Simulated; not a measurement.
# F2H3NSeSn: one molecule under many settings

Aim: run F2H3NSeSn under a spread of inputs, and see what each costs and gives.

Computed with an electronic-structure code, Gaussian basis. Level: the settings change from run to run.

1 further run of the same task is left out (for a known fault of the program).

## (1) The geometry

An earlier PBE0-D4 in a triple-zeta def2 set relaxation fixed the geometry. Sn takes a core potential in def2 sets; no spin-orbit term is included.

SMILES `[NH2][Sn]([F])([F])[SeH]`, 8 atoms, charge 0, spin multiplicity 1.

Atoms are counted from 1 here; the program's logs count them from 0.

Bond lengths: N1–Sn2 1.992 Å, N1–H6 1.013 Å, N1–H7 1.012 Å, Sn2–F3 1.915 Å, Sn2–F4 1.905 Å, Sn2–Se5 2.482 Å, Se5–H8 1.470 Å. Angles: Sn2–N1–H6 112.3°, Sn2–N1–H7 113.8°, H6–N1–H7 108.8°, N1–Sn2–F3 114.5°, N1–Sn2–F4 103.9°, N1–Sn2–Se5 115.2°, F3–Sn2–F4 102.3°, F3–Sn2–Se5 106.7°, F4–Sn2–Se5 113.8°, Sn2–Se5–H8 89.0°.

## (2) BHLYP/x2c-TZVPPall

This run has atoms shaken by 0.08 Å, D3(BJ) dispersion.

The input, in.yaml:

```yaml
crystal:
  periodic: [false, false, false]
  atoms:
    - {symbol: N, position_ang: [-0.399745, 1.752730, -0.129980]}
    - {symbol: Sn, position_ang: [0.251825, -0.214933, -0.314821]}
    - {symbol: F, position_ang: [1.597558, -0.653265, 1.220818]}
    - {symbol: F, position_ang: [1.223061, -0.296907, -1.769972]}
    - {symbol: Se, position_ang: [-1.558282, -1.962483, 0.074842]}
    - {symbol: H, position_ang: [0.367034, 2.258061, -0.376033]}
    - {symbol: H, position_ang: [-0.563771, 1.923609, 0.698499]}
    - {symbol: H, position_ang: [-0.706549, -2.873822, 0.605438]}
basis:
  gaussian: {orbitals: x2c-TZVPPall}
hamiltonian: {xc: {name: BHLYP}, dispersion: d3bj}
output: {forces: true}
```

On the command line:

```console
$ dft run in.yaml --threads 4 --pin off --events-out ev --progress --plain --max-ram 10444MiB
```

What it wrote, shortened:

```text
Functional definition: BHLYP
  name "BHLYP"
  cite "Becke, J. Chem. Phys. 98, 1372 (1993) doi:10.1063/1.464304"
  cite "Becke, Phys. Rev. A 38, 3098 (1988) doi:10.1103/PhysRevA.38.3098"
  cite "Lee, Yang & Parr, Phys. Rev. B 37, 785 (1988) doi:10.1103/PhysRevB.37.785"
[...]
1872 factors; their error is unknown
[...]
mean field -241174.62067215 eV, -8863.0038356721 hartree, gradient 3.5e-5 eV, S^2 0.000000; 0 other end points of the search recorded, 0 dependent functions left out
[...]
reference -241174.62083495 eV, -8863.0038416550 hartree; 56, 56 occupied and 187, 187 virtual orbitals, 1872 factors
Total energy: -241174.92030883 eV, -8863.0148471170 hartree
Relativity: scalar
Atom 0 at    -0.399745     1.752730    -0.129980 Å, force     0.733891    -5.159450    -9.474256 eV/Å
Atom 1 at     0.251825    -0.214933    -0.314821 Å, force    -2.321625     0.275503     7.063026 eV/Å
Atom 2 at     1.597558    -0.653265     1.220818 Å, force    -1.689746     0.607917    -2.135582 eV/Å
Atom 3 at     1.223061    -0.296907    -1.769972 Å, force     2.952516    -0.276953    -4.443094 eV/Å
Atom 4 at    -1.558282    -1.962483     0.074842 Å, force    -1.550669     2.414855    -1.407452 eV/Å
Atom 5 at     0.367034     2.258061    -0.376033 Å, force     2.269196     1.918565    -1.046417 eV/Å
Atom 6 at    -0.563771     1.923609     0.698499 Å, force    -2.390183     2.056730    10.317527 eV/Å
Atom 7 at    -0.706549    -2.873822     0.605438 Å, force     1.996621    -1.837166     1.126248 eV/Å
Dipole moment:    -0.398424     0.113109    -0.064169 e Å
```

Run time: 2.5 s. Hardware: 4 threads of AMD EPYC 9R45, shared host; peak memory 1 GiB.

Largest force 10.813 eV/Å, dipole 2.01 D.

## (3) SPW92/def2-TZVP

Set apart from the defaults: atoms shaken by 0.08 Å.

The input, in.yaml:

```yaml
crystal:
  periodic: [false, false, false]
  atoms:
    - {symbol: N, position_ang: [-0.419701, 1.658463, -0.228903]}
    - {symbol: Sn, position_ang: [0.269178, -0.280911, -0.154402]}
    - {symbol: F, position_ang: [1.489408, -0.786473, 1.079015]}
    - {symbol: F, position_ang: [1.285935, -0.489289, -1.791288]}
    - {symbol: Se, position_ang: [-1.563173, -2.017537, 0.067661]}
    - {symbol: H, position_ang: [0.354853, 2.239231, -0.369476]}
    - {symbol: H, position_ang: [-0.599050, 1.884225, 0.761100]}
    - {symbol: H, position_ang: [-0.815707, -2.713456, 0.706161]}
basis:
  gaussian: {orbitals: def2-TZVP}
hamiltonian: {xc: {name: SPW92}}
```

The command is unchanged.

What it wrote:

```text
Functional definition: SPW92
  name "SPW92"
  cite "Dirac, Proc. Camb. Phil. Soc. 26, 376 (1930) doi:10.1017/S0305004100016108"
  cite "Slater, Phys. Rev. 81, 385 (1951) doi:10.1103/PhysRev.81.385"
  cite "Perdew & Wang, Phys. Rev. B 45, 13244 (1992) doi:10.1103/PhysRevB.45.13244"
  exchange = slater_x
  correlation = pw_c
1374 factors; their error is unknown
mean field evaluation 1: about -77994.5278 eV, gradient 9.2e1 eV
mean field evaluation 2: about -77919.3280 eV, gradient 1.9e2 eV
mean field evaluation 4: about -78007.7848 eV, gradient 2.9e1 eV
mean field evaluation 8: about -78009.1635 eV, gradient 6.0e-1 eV
mean field evaluation 16: about -78009.1256 eV, gradient 7.8e-4 eV
mean field -78009.12559269 eV, -2866.7824890469 hartree, gradient 2.2e-5 eV, S^2 0.000000; 0 other end points of the search recorded, 0 dependent functions left out
reference -78009.12563886 eV, -2866.7824907437 hartree; 42, 42 occupied and 167, 167 virtual orbitals, 1374 factors
Total energy: -78009.12563886 eV, -2866.7824907437 hartree
```

Wall time 0.5 s (4 threads of AMD EPYC 9R45, shared host); peak memory 0.29 GiB.

## (4) wB97M-V/def2-TZVPP

Options: unrestricted orbitals, atoms shaken by 0.08 Å.

The input, in.yaml:

```yaml
crystal:
  periodic: [false, false, false]
  atoms:
    - {symbol: N, position_ang: [-0.272358, 1.688394, -0.169065]}
    - {symbol: Sn, position_ang: [0.324271, -0.151162, -0.134049]}
    - {symbol: F, position_ang: [1.555742, -0.724008, 1.002936]}
    - {symbol: F, position_ang: [1.217188, -0.419334, -1.863971]}
    - {symbol: Se, position_ang: [-1.622468, -1.905677, -0.025550]}
    - {symbol: H, position_ang: [0.431306, 2.266807, -0.538068]}
    - {symbol: H, position_ang: [-0.534351, 1.946159, 0.859450]}
    - {symbol: H, position_ang: [-0.684664, -2.771043, 0.683127]}
basis:
  gaussian: {orbitals: def2-TZVPP}
magnetization: {spin_polarized: true, initial_magnetization: 0}
hamiltonian: {xc: {name: wB97M-V}}
```

Same command.

What it wrote, shortened:

```text
Functional definition: wB97M-V
  name "wB97M-V"
  cite "Mardirossian & Head-Gordon, J. Chem. Phys. 144, 214110 (2016) doi:10.1063/1.4952647"
  cite "Becke, J. Chem. Phys. 107, 8554 (1997) doi:10.1063/1.475007"
  cite "Vydrov & Van Voorhis, J. Chem. Phys. 133, 244103 (2010) doi:10.1063/1.3521275"
  # Of w^i u^j: cxij and so on, Table III.
[...]
  gx(w, u) = 1 - cx + cx01*u + cx10*w
  gss(w, u) = css00 + css04*u^4 + css10*w + css20*w^2 + css43*w^4*u^3
  gos(w, u) = cos00 + cos10*w + (cos20 + cos21*u)*w^2 + (cos60 + cos61*u)*w^6
[...]
      + integral(e_c_pw_mod_opposite_spin*gos(b97_w_opposite, b97_u_opposite)) + vv10(b, c)
1471 factors; their error is unknown
289 factors; integrals over basis functions are off by at most 1.4e-5 eV
[...]
mean field -78152.43217416 eV, -2872.0489087792 hartree, gradient 3.9e-5 eV, S^2 0.000000; 0 other end points of the search recorded, 0 dependent functions left out
reference -78152.43223270 eV, -2872.0489109304 hartree; 42, 42 occupied and 191, 191 virtual orbitals, 1471 factors
Total energy: -78152.43223270 eV, -2872.0489109304 hartree
```

Run time: 6 s. Hardware: 4 threads of AMD EPYC 9R45, shared host; peak memory 1.4 GiB.

⟨S²⟩ 0.000.

## (5) r2SCAN/ANO-RCC-VTZP

Options: unrestricted orbitals, atoms shaken by 0.15 Å, rVV10 dispersion.

The input, in.yaml:

```yaml
crystal:
  periodic: [false, false, false]
  atoms:
    - {symbol: N, position_ang: [-0.278118, 1.825751, -0.383272]}
    - {symbol: Sn, position_ang: [0.302873, -0.340694, -0.384638]}
    - {symbol: F, position_ang: [1.590440, -0.412777, 0.980137]}
    - {symbol: F, position_ang: [1.288876, -0.158750, -1.765923]}
    - {symbol: Se, position_ang: [-1.543120, -1.913661, -0.185532]}
    - {symbol: H, position_ang: [0.281154, 2.321797, -0.339401]}
    - {symbol: H, position_ang: [-0.451114, 1.879606, 0.820768]}
    - {symbol: H, position_ang: [-0.489115, -2.852250, 0.640872]}
basis:
  gaussian: {orbitals: ANO-RCC-VTZP}
magnetization: {spin_polarized: true, initial_magnetization: 0}
hamiltonian: {xc: {name: r2SCAN}, dispersion: rvv10}
output: {forces: true}
```

Same command.

What it wrote, shortened:

```text
Functional definition: r2SCAN+rVV10
  name "r2SCAN+rVV10"
  cite "Furness, Kaplan, Ning, Perdew & Sun, J. Phys. Chem. Lett. 11, 8208 (2020) doi:10.1021/acs.jpclett.0c02405"
  cite "Furness, Kaplan, Ning, Perdew & Sun, J. Phys. Chem. Lett. 11, 9248 (2020) doi:10.1021/acs.jpclett.0c03077"
  cite "Vydrov & Van Voorhis, J. Chem. Phys. 133, 244103 (2010) doi:10.1063/1.3521275"
  cite "Sabatini, Gorni & de Gironcoli, Phys. Rev. B 87, 041108(R) (2013) doi:10.1103/PhysRevB.87.041108"
  cite "Ning et al., Phys. Rev. B 106, 075422 (2022) doi:10.1103/PhysRevB.106.075422"
  parent "r2scan"
[...]
1904 factors; their error is unknown
[...]
mean field -241163.84177517 eV, -8862.6077185145 hartree, gradient 2.6e-5 eV, S^2 0.000000; 0 other end points of the search recorded, 0 dependent functions left out
[...]
reference -241163.84182138 eV, -8862.6077202127 hartree; 56, 56 occupied and 187, 187 virtual orbitals, 1904 factors
Total energy: -241163.84182138 eV, -8862.6077202127 hartree
Relativity: scalar
Atom 0 at    -0.278118     1.825751    -0.383272 Å, force   -22.992629   -21.181346     3.994942 eV/Å
Atom 1 at     0.302873    -0.340694    -0.384638 Å, force    -5.136492     3.228630     5.709703 eV/Å
Atom 2 at     1.590440    -0.412777     0.980137 Å, force     0.742976    -0.501223     0.882832 eV/Å
Atom 3 at     1.288876    -0.158750    -1.765923 Å, force     4.941940     0.180922    -7.017008 eV/Å
Atom 4 at    -1.543120    -1.913661    -0.185532 Å, force     1.151468    -1.853951     1.226368 eV/Å
Atom 5 at     0.281154     2.321797    -0.339401 Å, force    23.027302    19.156442     0.440948 eV/Å
Atom 6 at    -0.451114     1.879606     0.820768 Å, force    -0.174255    -0.338867    -4.067238 eV/Å
Atom 7 at    -0.489115    -2.852250     0.640872 Å, force    -1.560310     1.309393    -1.170548 eV/Å
Dipole moment:    -0.353490    -0.484527     0.164521 e Å
```

It took 9 s on 4 threads of AMD EPYC 9R45, shared host; peak memory 0.84 GiB.

Largest force 31.516 eV/Å, dipole 2.99 D, ⟨S²⟩ 0.000.

## (6) PBE0-DH/def2-TZVP

This run has charge -1, multiplicity 2.

The input, in.yaml:

```yaml
crystal:
  periodic: [false, false, false]
  atoms:
    - {symbol: N, position_ang: [-0.341589, 1.672159, -0.144126]}
    - {symbol: Sn, position_ang: [0.233344, -0.234361, -0.192247]}
    - {symbol: F, position_ang: [1.523341, -0.708766, 1.140520]}
    - {symbol: F, position_ang: [1.245858, -0.364961, -1.801039]}
    - {symbol: Se, position_ang: [-1.604445, -1.895299, -0.029607]}
    - {symbol: H, position_ang: [0.385393, 2.301591, -0.462390]}
    - {symbol: H, position_ang: [-0.664580, 1.978696, 0.764713]}
    - {symbol: H, position_ang: [-0.685122, -2.806359, 0.668276]}
basis:
  gaussian: {orbitals: def2-TZVP}
total_charge: -1
magnetization: {spin_polarized: true, initial_magnetization: 1}
hamiltonian: {xc: {name: PBE0-DH}}
output: {forces: true}
```

Same command.

What it wrote, shortened:

```text
Functional definition: PBE0-DH
  name "PBE0-DH"
  cite "Brémond & Adamo, J. Chem. Phys. 135, 024106 (2011) doi:10.1063/1.3604569"
  cite "Perdew, Burke & Ernzerhof, Phys. Rev. Lett. 77, 3865 (1996) doi:10.1103/PhysRevLett.77.3865"
[...]
1562 factors; integrals over basis functions are off by at most 1.0e-3 eV
[...]
mean field -78135.78830832 eV, -2871.4372579914 hartree, gradient 9.8e-6 eV, S^2 0.755886; 0 other end points of the search recorded, 0 dependent functions left out
16 core orbitals not correlated: weight in the atoms' cores, before any rotation towards them, 1.000 or more for the frozen orbitals, at most 0.000 for the correlated occupied ones
reference -78135.78833406 eV, -2871.4372589372 hartree; 27, 26 occupied and 166, 167 virtual orbitals, 1562 factors
second order -43.82396717 eV of doubles, -0.00000000 eV of singles
[...]
Total energy: -78141.26632996 eV, -2871.6385715732 hartree
Atom 0 at    -0.341589     1.672159    -0.144126 Å, force    -0.406559     1.701338    -0.170818 eV/Å
Atom 1 at     0.233344    -0.234361    -0.192247 Å, force     0.212773     0.124250     0.134403 eV/Å
Atom 2 at     1.523341    -0.708766     1.140520 Å, force     1.488180    -0.283240     1.351161 eV/Å
Atom 3 at     1.245858    -0.364961    -1.801039 Å, force     1.040317     0.142335    -1.539578 eV/Å
Atom 4 at    -1.604445    -1.895299    -0.029607 Å, force    -2.269781    -2.168144     0.280896 eV/Å
Atom 5 at     0.385393     2.301591    -0.462390 Å, force    -0.002638     0.168821     0.050522 eV/Å
Atom 6 at    -0.664580     1.978696     0.764713 Å, force     0.045268     0.061617     0.038399 eV/Å
Atom 7 at    -0.685122    -2.806359     0.668276 Å, force    -0.107560     0.253023    -0.144985 eV/Å
Dipole moment:    -0.200283     0.180951     0.188970 e Å
```

Run time: 10 s. Hardware: 4 threads of AMD EPYC 9R45, shared host; peak memory 1.2 GiB.

Largest force 3.151 eV/Å, ⟨S²⟩ 0.756.

## (7) B97/def2-TZVPD

This run has charge +1, multiplicity 2, density fitting with def2-universal-jkfit.

in.yaml: that of step 6 with these lines changed.

```diff
@@ -12,6 +12,6 @@
 basis:
-  gaussian: {orbitals: def2-TZVP}
-total_charge: -1
+  gaussian: {orbitals: def2-TZVPD, fitting: {mean_field: def2-universal-jkfit}}
+total_charge: 1
 magnetization: {spin_polarized: true, initial_magnetization: 1}
-hamiltonian: {xc: {name: PBE0-DH}}
+hamiltonian: {xc: {name: B97}}
 output: {forces: true}
```

Launched as before.

What it wrote, shortened:

```text
Functional definition: B97
  name "B97"
  cite "Becke, J. Chem. Phys. 107, 8554 (1997) doi:10.1063/1.475007"
[...]
      + integral(e_c_pw_opposite_spin*poly(b97_u_opposite, cos0, cos1, cos2))
769 factors; integrals over basis functions are off by at most 1.6e0 eV
[...]
mean field -78145.25106870 eV, -2871.7850080212 hartree, gradient 5.1e-5 eV, S^2 0.758729; 3 other end points of the search recorded, 0 dependent functions left out
[...]
reference -78145.25110984 eV, -2871.7850095331 hartree; 42, 41 occupied and 215, 216 virtual orbitals, 769 factors
Total energy: -78145.25110984 eV, -2871.7850095331 hartree
Atom 0 at    -0.341589     1.672159    -0.144126 Å, force    -0.150899     0.157892     0.230555 eV/Å
Atom 1 at     0.233344    -0.234361    -0.192247 Å, force     1.930351     0.078786    -0.431053 eV/Å
Atom 2 at     1.523341    -0.708766     1.140520 Å, force    -0.432409     0.024783    -0.121373 eV/Å
Atom 3 at     1.245858    -0.364961    -1.801039 Å, force    -0.389448    -0.050309     0.228946 eV/Å
Atom 4 at    -1.604445    -1.895299    -0.029607 Å, force    -0.986760    -0.606805    -0.010979 eV/Å
Atom 5 at     0.385393     2.301591    -0.462390 Å, force     0.190745     0.291921    -0.196457 eV/Å
Atom 6 at    -0.664580     1.978696     0.764713 Å, force    -0.322914     0.333276     0.177777 eV/Å
Atom 7 at    -0.685122    -2.806359     0.668276 Å, force     0.161334    -0.229544     0.122583 eV/Å
Dipole moment:    -0.982604     0.172507     0.353695 e Å
```

It took 12 s on 4 threads of AMD EPYC 9R45, shared host; peak memory 0.88 GiB.

Largest force 1.979 eV/Å, ⟨S²⟩ 0.759.

## (8) B3LYP/def2-mTZVP

Set apart from the defaults: unrestricted orbitals, D3(BJ) dispersion, the search for lower states set to full.

in.yaml: that of step 7 with these lines changed.

```diff
@@ -12,6 +12,5 @@
 basis:
-  gaussian: {orbitals: def2-TZVPD, fitting: {mean_field: def2-universal-jkfit}}
-total_charge: 1
-magnetization: {spin_polarized: true, initial_magnetization: 1}
-hamiltonian: {xc: {name: B97}}
-output: {forces: true}
+  gaussian: {orbitals: def2-mTZVP}
+magnetization: {spin_polarized: true, initial_magnetization: 0}
+hamiltonian: {xc: {name: B3LYP}, dispersion: d3bj}
+scf: {lower_state_search: full}
```

Launched as before.

What it wrote, shortened:

```text
Functional definition: B3LYP
  name "B3LYP"
  cite "Stephens, Devlin, Chabalowski & Frisch, J. Phys. Chem. 98, 11623 (1994) doi:10.1021/j100096a001"
  cite "Becke, Phys. Rev. A 38, 3098 (1988) doi:10.1103/PhysRevA.38.3098"
  cite "Lee, Yang & Parr, Phys. Rev. B 37, 785 (1988) doi:10.1103/PhysRevB.37.785"
  cite "Vosko, Wilk & Nusair, Can. J. Phys. 58, 1200 (1980) doi:10.1139/p80-159"
[...]
1312 factors; integrals over basis functions are off by at most 1.1e-3 eV
[...]
mean field -78162.04008057 eV, -2872.4019928273 hartree, gradient 4.6e-5 eV, S^2 0.000000; 1 other end points of the search recorded, 0 dependent functions left out
reference -78162.04035711 eV, -2872.4020029900 hartree; 42, 42 occupied and 96, 96 virtual orbitals, 1312 factors
Total energy: -78162.37751434 eV, -2872.4143932898 hartree
```

Run time: 1.9 s. Hardware: 4 threads of AMD EPYC 9R45, shared host; peak memory 0.81 GiB.

⟨S²⟩ 0.000.

## (9) RPA/def2-SVP

in.yaml: that of step 8 with these lines changed.

```diff
@@ -12,5 +12,4 @@
 basis:
-  gaussian: {orbitals: def2-mTZVP}
-magnetization: {spin_polarized: true, initial_magnetization: 0}
-hamiltonian: {xc: {name: B3LYP}, dispersion: d3bj}
-scf: {lower_state_search: full}
+  gaussian: {orbitals: def2-SVP}
+hamiltonian: {xc: {name: PBE}}
+correlation: {method: rpa}
```

Launched as before.

What it wrote, shortened:

```text
Functional definition: PBE
  name "PBE"
  cite "Perdew, Burke & Ernzerhof, Phys. Rev. Lett. 77, 3865 (1996) doi:10.1103/PhysRevLett.77.3865"
  parent pbe
[...]
1202 factors; integrals over basis functions are off by at most 1.0e-3 eV
[...]
mean field -78125.69734829 eV, -2871.0664220500 hartree, gradient 1.5e-6 eV, S^2 0.000000; 0 other end points of the search recorded, 0 dependent functions left out
16 core orbitals not correlated: weight in the atoms' cores, before any rotation towards them, 1.000 or more for the frozen orbitals, at most 0.000 for the correlated occupied ones
reference -78036.17283821 eV, -2867.7764569865 hartree; 26, 26 occupied and 73, 73 virtual orbitals, 1202 factors
Total energy: -78072.42817080 eV, -2869.1088158845 hartree
```

It took 0.95 s on 4 threads of AMD EPYC 9R45, shared host; peak memory 0.27 GiB.

## (10) B97M-V/def2-mTZVP

Set apart from the defaults: a point charge of 1.00 e beside it, high accuracy, the search for lower states set to off.

in.yaml: that of step 9 with these lines changed.

```diff
@@ -12,4 +12,6 @@
 basis:
-  gaussian: {orbitals: def2-SVP}
-hamiltonian: {xc: {name: PBE}}
-correlation: {method: rpa}
+  gaussian: {orbitals: def2-mTZVP, point_charges: [{charge: 1.00, position_ang: [5.967, -0.747, -0.984]}]}
+hamiltonian: {xc: {name: B97M-V}}
+accuracy: high
+scf: {lower_state_search: off}
+output: {forces: true}
```

Same command.

What it wrote, shortened:

```text
Functional definition: B97M-V
  name "B97M-V"
  cite "Mardirossian & Head-Gordon, J. Chem. Phys. 142, 074111 (2015) doi:10.1063/1.4907719"
  cite "Becke, J. Chem. Phys. 107, 8554 (1997) doi:10.1063/1.475007"
  cite "Vydrov & Van Voorhis, J. Chem. Phys. 133, 244103 (2010) doi:10.1063/1.3521275"
  # Of w^i u^j: cxij and so on, Table III.
[...]
  gx(w, u) = cx00 + cx01*u + cx02*u^2 + (cx10 + cx11*u)*w
  gss(w, u) = css00 + css02*u^2 + css10*w + (css32*w^3 + css42*w^4)*u^2
  gos(w, u) = cos00 + cos01*u + cos03*u^3 + cos10*w + cos32*w^3*u^2
[...]
      + integral(e_c_pw_mod_opposite_spin*gos(b97_w_opposite, b97_u_opposite)) + vv10(b, c)
[...]
2683 factors; integrals over basis functions are off by at most 2.9e-8 eV
[...]
mean field -78145.28629349 eV, -2871.7863025083 hartree, gradient 3.1e-8 eV, S^2 0.000000; 0 other end points of the search recorded, 0 dependent functions left out
[...]
Total energy: -78145.28630134 eV, -2871.7863027968 hartree
Atom 0 at    -0.341589     1.672159    -0.144126 Å, force    -0.013202     0.197060    -0.128541 eV/Å
Atom 1 at     0.233344    -0.234361    -0.192247 Å, force    -1.145275     0.011683     0.219183 eV/Å
Atom 2 at     1.523341    -0.708766     1.140520 Å, force     0.725917    -0.204605     0.332608 eV/Å
Atom 3 at     1.245858    -0.364961    -1.801039 Å, force     0.662656    -0.032954    -0.512499 eV/Å
Atom 4 at    -1.604445    -1.895299    -0.029607 Å, force    -0.165357    -0.016294    -0.076357 eV/Å
Atom 5 at     0.385393     2.301591    -0.462390 Å, force    -0.100144     0.087747     0.102964 eV/Å
Atom 6 at    -0.664580     1.978696     0.764713 Å, force     0.071584     0.078875    -0.030825 eV/Å
Atom 7 at    -0.685122    -2.806359     0.668276 Å, force     0.077690    -0.107698     0.086767 eV/Å
Dipole moment:    -0.648745     0.200703     0.325141 e Å
Checks for a lower state left out: stability, starts, cluster_reference, orbital_swaps, neighbouring_geometries, increment
```

Wall time 8 s (4 threads of AMD EPYC 9R45, shared host); peak memory 0.49 GiB.

Largest force 1.166 eV/Å, dipole 3.62 D.

## (11) The runs in one table

| level | charge | multiplicity | geometry | functions | energy (eV) | time |
| --- | --- | --- | --- | --- | --- | --- |
| BHLYP/x2c-TZVPPall | 0 | 1 | shaken | 243 | -241174.920 | 2.5 s |
| SPW92/def2-TZVP | 0 | 1 | shaken | 209 | -78009.126 | 0.5 s |
| wB97M-V/def2-TZVPP | 0 | 1 | shaken | 233 | -78152.432 | 6 s |
| r2SCAN/ANO-RCC-VTZP | 0 | 1 | shaken | 243 | -241163.842 | 9 s |
| PBE0-DH/def2-TZVP | -1 | 2 | relaxed | 209 | -78141.266 | 10 s |
| B97/def2-TZVPD | 1 | 2 | relaxed | 257 | -78145.251 | 12 s |
| B3LYP/def2-mTZVP | 0 | 1 | relaxed | 138 | -78162.378 | 1.9 s |
| RPA/def2-SVP | 0 | 1 | relaxed | 115 | -78072.428 | 0.95 s |
| B97M-V/def2-mTZVP | 0 | 1 | relaxed, point charge | 138 | -78145.286 | 8 s |

## (12) Summary of results

| quantity | value |
| --- | --- |
| runs | 9 |
| quickest | SPW92/def2-TZVP, 0.5 s |
| slowest | B97/def2-TZVPD, 12 s |
| spread of total energies, same state and geometry | 89.9 eV |

In words: Run time spans a factor of 24, from SPW92/def2-TZVP to B97/def2-TZVPD. The jobs differ in tasks and options as well as level. The totals spread over 90 eV; they can't be compared across methods or bases.
